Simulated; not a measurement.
# NaCu3O4: single points about a listed cell, part 2 of 3

A set of self-consistent runs on NaCu3O4 under further strains and shifts, swapped elements, to map its energy surface near the listed cell.

DFT PBEsol, scalar-relativistic, plane waves, PAW. Earlier steps stand in the parts before.

## Step 5: One element swapped, cell strained: Cu → Cr, first probe

Against the listed cell: Cr takes all sites of Cu, and lengths are scaled by 1.015 as a first guess of the size; strain xx, yy, zz, yz, xz, xy = +6.9, +4.7, +3.2, +0.0, +0.0, +0.0 %; atoms moved by 0.15 Å root mean square, at most 0.19 Å.

input.yaml

```yaml
crystal:
  lattice:
    - [2.9609100192, -5.777126807, 0.0]
    - [2.9609100192, 5.777126807, 0.0]
    - [0.0, 0.0, 3.6140356685]
  atoms:
    - { symbol: Na, position: [0.0, 0.0, 0.5] }
    - { symbol: Cr, position: [0.2300592667, 0.7699407333, 0.0], spin: 3.0 }
    - { symbol: Cr, position: [0.7699407333, 0.2300592667, 0.0], spin: 3.0 }
    - { symbol: Cr, position: [0.5, 0.5, 0.0], spin: 3.0 }
    - { symbol: O, position: [0.3761137495, 0.093658869, 0.0] }
    - { symbol: O, position: [0.906341131, 0.6238862505, 0.0] }
    - { symbol: O, position: [0.093658869, 0.3761137495, 0.0] }
    - { symbol: O, position: [0.6238862505, 0.906341131, 0.0] }
basis:
  ecutwfc: 420
kpoints:
  mp_grid: { grid: [4, 4, 6] }
hamiltonian:
  xc: pbesol
scf:
  occupations: { method: gaussian, width: 0.1 }
  lower_state_search: "off"
output:
  forces: true
  stress: true
  eigenvalues: true
  populations: true
magnetization:
  spin_polarized: true
```

Command:

```
$ dft run input.yaml --threads 1 --pin off --max-ram 2560MiB --backend cpu --events-out ev --progress --plain --runs-dir out
```

Log:

```text
Warning: RAYON_NUM_THREADS=1 ignored (pool sized by the plan → 1); use --threads N
Engine: dft, aarch64-unknown-linux-gnu
Pseudopotentials: kind: paw
Pseudopotential: Na, paw, valence charge 9, recommended cutoff 420 eV (normal), Na.paw
Pseudopotential: Cr, paw, valence charge 14, recommended cutoff 420 eV (normal), Cr.paw
Pseudopotential: O, paw, valence charge 6, recommended cutoff 420 eV (normal), O.paw
Functional definition: PBEsol
  exchange = pbesol_x
  correlation = pbesol_c
Crystal: 8 atoms, lattice volume = 123.640 Å³
Basis set: ecut = 420 eV, 2411 PW (Γ), exchange–correlation on 90×90×50 points (8 copies of the dense FFT grid, shifted against one another)
Bands: 51, of which v1, the nominal top of the filled ones, is band 38 counted from 1 (37 counted from 0)
Symmetry: 8 space group operations
Space group: Cmmm (ITA 65), of the structure as read, at distance tolerance 5.0e-5 Å
Magnetic group: BNS 65.481 (UNI 579), of the structure as read, at distance tolerance 5.0e-5 Å
k-points: 28 of 96
Non-local potential: Na, projectors of the file, l = 0: 3, l = 1: 2, l = 2: 1
Non-local potential: Cr, projectors of the file, l = 0: 3, l = 1: 2, l = 2: 3, l = 3: 1
Non-local potential: O, projectors of the file, l = 0: 2, l = 1: 2, l = 2: 1
PAW form: soft (Blöchl's): semilocal exchange-correlation on the pseudo side does not see the compensation charge
PAW frozen core: Na, regenerated for the run's functional, and the local potential with it (the file was generated under x = pbe(κ = 0.804, μ = 0.2195149727645171), c = pbe(β = 0.06672455060314922))
PAW frozen core: Cr, regenerated for the run's functional, and the local potential with it (the file was generated under x = pbe(κ = 0.804, μ = 0.2195149727645171), c = pbe(β = 0.06672455060314922))
PAW frozen core: O, regenerated for the run's functional, and the local potential with it (the file was generated under x = pbe(κ = 0.804, μ = 0.2195149727645171), c = pbe(β = 0.06672455060314922))
PAW one-centre angular grid: Na, 110 points (default); XC on 64 Gauss nodes
PAW one-centre angular grid: Cr, 590 points (default); XC on 64 Gauss nodes
PAW one-centre angular grid: O, 110 points (default); XC on 64 Gauss nodes
Initial density: superposition of atomic densities (chi_scale 0.1, normalization cell, long waves kept (reshape's long-wave potential 0.09 eV rms))
Starting moments: Σ|m| = 9 μB on 3 of 8 sites
Initial wavefunctions: pseudopotential atomic-orbital guess
Functional: x = pbesol(κ = 0.804, μ = 0.12345679012345678), c = pbesol(β = 0.046)
SCF iter   1: F=—  HF=-13765.541008 eV  |F-HF|=—  |Δ(HF+E_count)|=         —  Δρ=9.80e-2 (↑9.80e-2 ↓3.23e-2)  dr2=2.54e1  dr2_m=1.98e0  M=8.029 μB ∫|m|=8.484 μB  β_m=0.30  ethr=3.10e-3  ⟨swp⟩=6.0  Hψ=9593  notcnv=0
preconditioner: auto → Kerker (q_TF=auto, 2.510 Å⁻¹)  [metal: Δε(μ)=0.007 eV  Ē_g=8.890 eV  σ=0.100 eV  W_gap=0.04  n_scr=32 (ndim 8)  ℏωp=21.9 eV  f_vac=0.002  D(μ)=11.67/eV (n_scr^D=148)]
spin=Collinear: Kerker preconditioning applied to the charge; magnetization (m = ρ↑ − ρ↓) channel mixes plain (no charge-response kernel on spin).
SCF iter   2: F=—  HF=-13766.620503 eV  |F-HF|=—  |Δ(HF+E_count)|=    1.08e0  Δρ=1.40e-1 (↑1.40e-1 ↓4.83e-2)  dr2=6.72e1  dr2_m=2.72e0  M=7.889 μB ∫|m|=7.998 μB  β_m=0.30  ethr=3.10e-3  ⟨swp⟩=3.0  Hψ=6134  notcnv=0  defer=188
SCF iter   3: F=—  HF=-13764.478362 eV  |F-HF|=—  |Δ(HF+E_count)|=    2.14e0  Δρ=5.09e-2 (↑5.09e-2 ↓3.45e-2)  dr2=2.16e0  dr2_m=1.74e0  M=9.420 μB ∫|m|=9.655 μB  β_m=0.30  ethr=3.10e-3  ⟨swp⟩=2.4  Hψ=6409  notcnv=0  defer=192
Mixer restart at iter 3: flushing history
spin-set hold released at iteration 3 (the charge has settled, or the pull on large starting moments outlasts its swing): the magnetisation degrees of freedom join the quasi-Newton model from the next iteration; the mixer history was flushed
SCF iter   4: F=—  HF=-13764.725878 eV  |F-HF|=—  |Δ(HF+E_count)|=   2.48e-1  Δρ=3.08e-2 (↑3.02e-2 ↓3.08e-2)  dr2=2.82e0  dr2_m=5.34e-1  M=9.731 μB ∫|m|=9.915 μB  β_m=0.34  ethr=2.87e-3  ⟨swp⟩=2.5  Hψ=3273  notcnv=0  defer=184
SCF iter   5: F=—  HF=-13764.986923 eV  |F-HF|=—  |Δ(HF+E_count)|=   2.61e-1  Δρ=5.64e-2 (↑5.64e-2 ↓1.88e-2)  dr2=4.94e0  dr2_m=1.28e0  M=9.659 μB ∫|m|=9.917 μB  β_m=0.10  ethr=2.87e-3  ⟨swp⟩=2.2  Hψ=4022  notcnv=0  defer=181
SCF iter   6: F=—  HF=-13764.831696 eV  |F-HF|=—  |Δ(HF+E_count)|=   1.55e-1  Δρ=2.38e-2 (↑2.38e-2 ↓1.73e-2)  dr2=3.58e-1  dr2_m=4.33e-1  M=9.990 μB ∫|m|=10.228 μB  β_m=0.18  ethr=2.87e-3  ⟨swp⟩=2.1  Hψ=3434  notcnv=0  defer=180
SCF iter   7: F=—  HF=-13764.944134 eV  |F-HF|=—  |Δ(HF+E_count)|=   1.12e-1  Δρ=1.92e-2 (↑1.92e-2 ↓1.16e-2)  dr2=1.17e0  dr2_m=9.60e-2  M=10.068 μB ∫|m|=10.297 μB  β_m=0.40  ethr=4.77e-4  ⟨swp⟩=2.3  Hψ=4464  notcnv=0  defer=184
SCF iter   8: F=—  HF=-13764.956938 eV  |F-HF|=—  |Δ(HF+E_count)|=   1.28e-2  Δρ=1.73e-2 (↑1.73e-2 ↓4.26e-3)  dr2=7.55e-1  dr2_m=6.61e-2  M=10.189 μB ∫|m|=10.444 μB  β_m=0.70  ethr=4.77e-4  ⟨swp⟩=2.0  Hψ=3349  notcnv=0  defer=186
SCF iter   9: F=—  HF=-13764.930610 eV  |F-HF|=—  |Δ(HF+E_count)|=   2.63e-2  Δρ=8.06e-3 (↑8.06e-3 ↓2.49e-3)  dr2=1.95e-1  dr2_m=1.35e-2  M=10.267 μB ∫|m|=10.539 μB  β_m=0.79  ethr=4.77e-4  ⟨swp⟩=2.0  Hψ=3187  notcnv=0  defer=185
SCF iter  10: F=—  HF=-13764.918645 eV  |F-HF|=—  |Δ(HF+E_count)|=   1.20e-2  Δρ=2.05e-3 (↑2.05e-3 ↓1.01e-3)  dr2=6.94e-3  dr2_m=2.00e-3  M=10.361 μB ∫|m|=10.652 μB  β_m=0.90  ethr=2.59e-4  ⟨swp⟩=2.0  Hψ=3234  notcnv=0  defer=182
SCF iter  11: F=—  HF=-13764.918110 eV  |F-HF|=—  |Δ(HF+E_count)|=   5.35e-4  Δρ=5.43e-4 (↑5.43e-4 ↓2.80e-4)  dr2=1.51e-3  dr2_m=5.85e-5  M=10.402 μB ∫|m|=10.696 μB  β_m=0.90  ethr=9.26e-6  ⟨swp⟩=2.0  Hψ=4574  notcnv=0  defer=181
SCF iter  12: F=—  HF=-13764.918056 eV  |F-HF|=—  |Δ(HF+E_count)|=   5.45e-5  Δρ=5.09e-4 (↑5.09e-4 ↓2.61e-4)  dr2=9.18e-4  dr2_m=6.10e-5  M=10.409 μB ∫|m|=10.703 μB  β_m=0.95  ethr=2.01e-6  ⟨swp⟩=2.1  Hψ=3212  notcnv=0  defer=181
SCF iter  13: F=—  HF=-13764.918085 eV  |F-HF|=—  |Δ(HF+E_count)|=   2.89e-5  Δρ=9.02e-4 (↑9.02e-4 ↓2.32e-4)  dr2=9.15e-4  dr2_m=3.09e-4  M=10.407 μB ∫|m|=10.700 μB  β_m=0.98  ethr=1.22e-6  ⟨swp⟩=1.5  Hψ=2848  notcnv=0  defer=181
SCF iter  14: F=—  HF=-13764.918091 eV  |F-HF|=—  |Δ(HF+E_count)|=   5.72e-6  Δρ=7.07e-5 (↑7.07e-5 ↓5.46e-5)  dr2=1.62e-5  dr2_m=1.69e-6  M=10.407 μB ∫|m|=10.699 μB  β_m=0.89  ethr=1.22e-6  ⟨swp⟩=1.6  Hψ=2749  notcnv=0  defer=181
SCF iter  15: F=—  HF=-13764.918169 eV  |F-HF|=—  |Δ(HF+E_count)|=   7.87e-5  Δρ=1.80e-4 (↑1.80e-4 ↓2.81e-5)  dr2=7.77e-5  dr2_m=7.55e-6  M=10.407 μB ∫|m|=10.699 μB  β_m=0.89  ethr=2.16e-8  ⟨swp⟩=2.0  Hψ=4537  notcnv=0  defer=181
SCF iter  16: F=—  HF=-13764.918167 eV  |F-HF|=—  |Δ(HF+E_count)|=   1.99e-6  Δρ=4.98e-5 (↑4.98e-5 ↓1.27e-5)  dr2=7.28e-6  dr2_m=5.32e-7  M=10.406 μB ∫|m|=10.698 μB  β_m=0.94  ethr=2.16e-8  ⟨swp⟩=1.2  Hψ=2719  notcnv=0  defer=181
SCF iter  17: F=—  HF=-13764.918167 eV  |F-HF|=—  |Δ(HF+E_count)|=   3.68e-8  Δρ=1.85e-5 (↑1.85e-5 ↓5.35e-6)  dr2=9.14e-7  dr2_m=9.82e-8  M=10.406 μB ∫|m|=10.698 μB  β_m=0.82  ethr=9.70e-9  ⟨swp⟩=1.1  Hψ=2683  notcnv=0  defer=181
SCF iter  18: F=—  HF=-13764.918167 eV  |F-HF|=—  |Δ(HF+E_count)|=   7.45e-8  Δρ=2.94e-5 (↑2.94e-5 ↓2.93e-6)  dr2=1.60e-6  dr2_m=2.38e-7  M=10.406 μB ∫|m|=10.698 μB  β_m=0.70  ethr=1.22e-9  ⟨swp⟩=2.1  Hψ=3389  notcnv=0  defer=181
SCF iter  19: F=—  HF=-13764.918167 eV  |F-HF|=—  |Δ(HF+E_count)|=   5.38e-8  Δρ=8.07e-6 (↑8.07e-6 ↓1.63e-6)  dr2=1.46e-7  dr2_m=1.75e-8  M=10.405 μB ∫|m|=10.698 μB  β_m=0.79  ethr=1.22e-9  ⟨swp⟩=1.2  Hψ=2689  notcnv=0  defer=181
SCF iter  20: F=-13764.918167 eV  HF=-13764.918167 eV  |F-HF|=1.08e-9  |Δ(HF+E_count)|=   1.96e-9  Δρ=6.55e-7 (↑5.90e-7 ↓6.55e-7)  dr2=2.62e-9  dr2_m=7.97e-11  M=10.405 μB ∫|m|=10.698 μB  ethr=1.33e-10  ⟨swp⟩=9.2  Hψ=8130  notcnv=0
SCF 1 converged in 20 iterations: F = -13764.918167 eV  dr2 = 2.62e-9
SCF converged after 20 iterations
Magnetization: 10.4054 μB (42.7027 up, 32.2973 down)
Absolute magnetization: 10.7051 μB (∫|ρ↑−ρ↓|, with the PAW one-centre terms)
Spin contamination: 0.1056 ħ² per cell (⟨S²⟩ above its minimum at these occupations)
Per-site moments (μB) at R_I (Å): [(0.010657827116703737, 1.156675750152831), (2.0742612683138426, 0.7130669990566345), (2.0742612683138417, 0.7130669990566345), (3.4430794587551254, 0.9340605786180877), (-0.025806470175036653, 0.7130669990566347), (-0.02580647017503592, 0.7130669990566345), (-0.02580647017503611, 0.7130669990566347), (-0.02580647017503691, 0.7130669990566345)]
Free energy (F): -13764.918167 eV
Harris-Foulkes:  -13764.918167 eV  (|F-HF|=1.08e-9)
Internal energy: -13764.880506 eV  (E = F + TS)
E sigma→0 (E₀):  -13764.899337 eV
Entropy (-TS):   -0.037661 eV (-4.708 meV/atom)
Fermi energy:    7.191463 eV
--- Per-component energies (eV) ---
  E_band       = -1189.924330
  E_kinetic    = 1833.267652
  E_local      = -8992.820481  (includes V_loc(G=0)·N_el)
  E_nonlocal   = 565.303433
  E_hartree    = 3627.665146
  E_xc         = -734.569713
  E_vxc        = -941.500887  (∫ρ·V_xc dr)
  E_paw        = -4373.200666  (= ΣΔE_a)
  E_vpaw       = -909.513578  (= ΣTr[D̂ρ^β])
  E_aug_tail   = 0.010771  (compensation charges beyond the density's cutoff)
  E_ewald      = -5691.212492
  E_core_change = 0.675844  (= ΣΔE_core)
  E_smearing   = -0.037661  (= −TS)
  E_closure    = -0.000000  (closes the sum)
  Σ components = -13764.918167   (vs F -13764.918167, Δ=0.00e0)
--- Forces (eV/Å), atoms counted from 1 ---
  atom   1  Na     0.00000000     0.00000000     0.00000000
  atom   2  Cr     0.00000000    -2.70938246     0.00000000
  atom   3  Cr     0.00000000     2.70938246     0.00000000
  atom   4  Cr     0.00000000     0.00000000     0.00000000
  atom   5  O      2.93616903     1.79183607     0.00000000
  atom   6  O     -2.93616903     1.79183607     0.00000000
  atom   7  O      2.93616903    -1.79183607     0.00000000
  atom   8  O     -2.93616903    -1.79183607     0.00000000
  max |Σ_I F_I| component: 4.44e-16 eV/Å
--- Stress (GPa, compression-positive) ---
       -9.067953       0.000000       0.000000
        0.000000      -5.403620       0.000000
        0.000000       0.000000      -2.400715
  P = ⅓ Tr σ = -5.6241 GPa (-56.241 kbar)
--- Band table (eV; the first three rows and the last of 56) ---
  k-point 0 ↑: bands = ["-65.8352", "-65.8252", "-65.5342", "-44.9630", "-37.5783", "-37.4501", "-37.3522", "-37.3294", "-37.1769", "-37.1676", "-37.0511", "-37.0240", "-37.0197", "-17.0519", "-17.0455", "-17.0260", "-12.2077", "-11.3988", "-11.3569", "-11.1879", "-0.1965", "0.6010", "0.8688", "1.4648", "1.9559", "2.2026", "2.3516", "2.7462", "3.0881", "3.1705", "3.4733", "3.9333", "4.3443", "5.0081", "5.2834", "5.3688", "5.9029", "5.9175", "6.0071", "6.9152", "7.0830", "7.1825", "7.3605", "7.4447", "7.5550", "8.2066", "9.3460", "10.4138", "11.4252", "12.3062", "12.6020"]
  k-point 1 ↑: bands = ["-65.8351", "-65.8251", "-65.5341", "-44.9628", "-37.5780", "-37.4500", "-37.3519", "-37.3292", "-37.1793", "-37.1699", "-37.0535", "-37.0238", "-37.0195", "-17.0506", "-17.0440", "-17.0341", "-12.1839", "-11.3876", "-11.3417", "-11.1746", "-0.1472", "0.6396", "0.8766", "1.5233", "1.9758", "2.1287", "2.2629", "2.5283", "2.5557", "3.1928", "3.3152", "3.9502", "4.8997", "5.2471", "5.3749", "5.6019", "5.8154", "5.8627", "5.9689", "6.8723", "7.1083", "7.1862", "7.3265", "7.4531", "7.5073", "8.3817", "9.3918", "10.4521", "11.9236", "12.0987", "12.9839"]
  k-point 2 ↑: bands = ["-65.8349", "-65.8248", "-65.5338", "-44.9623", "-37.5776", "-37.4497", "-37.3515", "-37.3289", "-37.1840", "-37.1744", "-37.0585", "-37.0234", "-37.0191", "-17.0501", "-17.0479", "-17.0408", "-12.1358", "-11.3650", "-11.3109", "-11.1477", "-0.0462", "0.7174", "0.8933", "1.6442", "1.8012", "1.9118", "2.0218", "2.1443", "2.2917", "3.0146", "3.2230", "3.9795", "5.3002", "5.3768", "5.6563", "5.7346", "6.0122", "6.1601", "6.3857", "6.7905", "7.1932", "7.2102", "7.2523", "7.4139", "7.4683", "8.8330", "9.4644", "10.5085", "10.8495", "11.4349", "12.5552"]
  k-point 27 ↓: bands = ["-62.9727", "-62.9611", "-61.6448", "-44.9576", "-35.1506", "-35.0000", "-34.5592", "-34.5315", "-34.0025", "-33.9909", "-33.2404", "-33.2262", "-33.1041", "-17.0547", "-17.0399", "-17.0351", "-11.9629", "-11.3005", "-11.2820", "-11.2164", "0.9027", "1.1482", "1.6000", "2.0748", "2.1702", "2.2499", "2.2998", "2.3088", "2.3651", "2.7107", "3.4595", "4.3162", "7.9293", "8.5268", "8.7840", "9.0093", "9.2409", "9.5461", "9.5611", "9.5849", "9.7033", "9.9100", "9.9655", "9.9865", "10.2082", "10.2357", "11.4710", "11.5592", "11.5842", "11.7634", "13.3371"]
--- Löwdin populations: 8 sites ---
  site symbol       q [e]    m [muB]
     0     Na      8.3119     0.0497
     1     Cr     13.0348     2.9572
     2     Cr     13.0348     2.9572
     3     Cr     13.1279     4.2633
     4      O      6.7698    -0.0020
     5      O      6.7698    -0.0020
     6      O      6.7698    -0.0020
     7      O      6.7698    -0.0020
  spilling = 0.005489 (of n_electrons = 75.000000)
```

Wall time 78 s (1 thread of Arm Neoverse N1, shared host); peak memory 0.59 GiB.

Site by site:

```csv
atom,moment in the atom's sphere (μB),Löwdin electrons
Na1,0.01,8.31
Cr2,2.07,13.03
Cr3,2.07,13.03
Cr4,3.44,13.13
O5,-0.03,6.77
O6,-0.03,6.77
O7,-0.03,6.77
O8,-0.03,6.77
```

The Löwdin counts miss 0.41 of the 75 electrons, which the atomic orbitals do not span, so they are no charges.

(Continued in part 3 of 3.)
